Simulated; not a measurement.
**Molecular dynamics of BiRh**

Input file:

```yaml
accuracy: low
crystal:
  lattice:
    - [-2.067084, 3.580295, 5.686955]
    - [4.134169, 0.0, 5.686955]
    - [4.134169, 7.16059, 0.0]
  atoms:
    - { symbol: Bi, position: [0.2916667, 0.9583333, 0.1875] }
    - { symbol: Bi, position: [0.2083333, 0.5416667, 0.0625] }
    - { symbol: Rh, position: [0.25, 0.25, 0.875] }
    - { symbol: Rh, position: [0.0, 0.0, 0.0] }
    - { symbol: Bi, position: [0.2916667, 0.9583333, 0.6875] }
    - { symbol: Bi, position: [0.2083333, 0.5416667, 0.5625] }
    - { symbol: Rh, position: [0.25, 0.25, 0.375] }
    - { symbol: Rh, position: [0.0, 0.0, 0.5] }
    - { symbol: Bi, position: [0.7916667, 0.4583333, 0.4375] }
    - { symbol: Bi, position: [0.7083333, 0.0416667, 0.3125] }
    - { symbol: Rh, position: [0.75, 0.75, 0.125] }
    - { symbol: Rh, position: [0.5, 0.5, 0.25] }
    - { symbol: Bi, position: [0.7916667, 0.4583333, 0.9375] }
    - { symbol: Bi, position: [0.7083333, 0.0416667, 0.8125] }
    - { symbol: Rh, position: [0.75, 0.75, 0.625] }
    - { symbol: Rh, position: [0.5, 0.5, 0.75] }
basis:
  ecutwfc: 420.0
kpoints:
  mp_grid: { grid: [2, 2, 2] }
hamiltonian:
  xc: pbe
scf:
  occupations: { method: fermi_dirac, width: 0.17 }
  lower_state_search: "off"
md:
  timestep: 3
  n_steps: 170
  ensemble: nvt_langevin
  temperature: 2000.0
  initial_velocities: maxwell_boltzmann
  seed: 717197
  friction: 0.02
```

Command:

```bash
$ dft run input.yaml --threads 2 --pin off --max-ram 5120MiB --backend cpu --events-out ev --progress --plain --runs-dir out
```

It starts from a structure without forces on its atoms.

Output, in part (step lines):

```
md step     0: t =     0.00 fs  T =  1875.0 K  F+E_penalty+E_count = -150398.39387000 eV  E_kin = 3.877800 eV  (8 SCF iters)
md step     1: t =     3.00 fs  T =  2146.9 K  F+E_penalty+E_count = -150398.36760142 eV  E_kin = 4.440144 eV  (8 SCF iters)
md step     2: t =     6.00 fs  T =  1861.7 K  F+E_penalty+E_count = -150398.29024811 eV  E_kin = 3.850216 eV  (8 SCF iters)
md step     3: t =     9.00 fs  T =  1711.9 K  F+E_penalty+E_count = -150398.17423464 eV  E_kin = 3.540424 eV  (8 SCF iters)
md step     4: t =    12.00 fs  T =  1687.3 K  F+E_penalty+E_count = -150398.02627487 eV  E_kin = 3.489609 eV  (8 SCF iters)
md step     5: t =    15.00 fs  T =  1909.2 K  F+E_penalty+E_count = -150397.83315671 eV  E_kin = 3.948533 eV  (6 SCF iters)
md step     6: t =    18.00 fs  T =  1936.8 K  F+E_penalty+E_count = -150397.58660831 eV  E_kin = 4.005556 eV  (7 SCF iters)
md step     7: t =    21.00 fs  T =  1822.8 K  F+E_penalty+E_count = -150397.32113049 eV  E_kin = 3.769921 eV  (7 SCF iters)
[... lines left out ...]
md step   169: t =   507.00 fs  T =  1966.7 K  F+E_penalty+E_count = -150394.17258492 eV  E_kin = 4.067521 eV  (6 SCF iters)
md step   170: t =   510.00 fs  T =  1926.9 K  F+E_penalty+E_count = -150394.22992786 eV  E_kin = 3.985241 eV  (8 SCF iters)
```

The steps, from the saved trajectory:

| time (fs) | T (K) | potential energy less start (eV) |
| --- | --- | --- |
| 0 | 1875 | 0.000 |
| 15 | 1909 | 0.561 |
| 30 | 1468 | 1.821 |
| 45 | 996 | 2.770 |
| 60 | 1418 | 3.053 |
| 75 | 1797 | 3.697 |
| 90 | 1799 | 4.184 |
| 105 | 2167 | 4.086 |
| 120 | 3006 | 3.247 |
| 135 | 1934 | 2.351 |
| 150 | 1776 | 2.359 |
| 165 | 1306 | 2.963 |
| 180 | 1627 | 2.980 |
| 195 | 2328 | 3.105 |
| 210 | 2544 | 3.300 |
| 225 | 1939 | 3.507 |
| 240 | 2152 | 3.704 |
| 255 | 1691 | 3.921 |
| 270 | 1836 | 3.927 |
| 285 | 1869 | 3.926 |
| 300 | 1947 | 4.463 |
| 315 | 1326 | 5.269 |
| 330 | 1628 | 5.103 |
| 345 | 2120 | 4.307 |
| 360 | 1865 | 4.322 |
| 375 | 2282 | 4.248 |
| 390 | 2061 | 3.947 |
| 405 | 1772 | 4.483 |
| 420 | 1944 | 4.737 |
| 435 | 1707 | 5.001 |
| 450 | 2041 | 4.715 |
| 465 | 2434 | 4.390 |
| 480 | 1631 | 4.640 |
| 495 | 1441 | 4.496 |
| 510 | 1927 | 4.164 |

The run went to its last step. A run of 0.51 ps of so small a system gives no equilibrium averages. Limits of this set-up: coarse k mesh, low accuracy level.

Mean squared displacements from the first frame to the last, about the centre of mass: Bi 0.15 Å², Rh 0.19 Å².

Last frame:

```xyz
16
Lattice="-2.0671 3.5803 5.6870 4.1342 0.0000 5.6870 4.1342 7.1606 0.0000" Properties=species:S:1:pos:R:3
Bi 4.031 2.186 7.095
Bi 2.269 1.087 4.612
Rh 4.701 7.217 3.108
Rh -0.009 -0.562 0.258
Bi 6.503 5.822 7.408
Bi 4.235 4.368 4.867
Rh 2.028 3.275 2.768
Rh 2.521 3.588 -0.277
Bi 2.214 6.059 7.041
Bi -0.122 4.601 3.965
Rh 1.714 3.639 8.395
Rh 1.798 3.695 5.819
Bi 4.073 9.367 7.195
Bi 2.417 8.479 3.911
Rh 4.379 7.218 8.550
Rh 4.414 6.714 5.798
```

Time of the run: 22 min on 2 threads of AMD EPYC 7R13 Processor (Zen 3), on a shared host, peak memory 1.3 GiB.
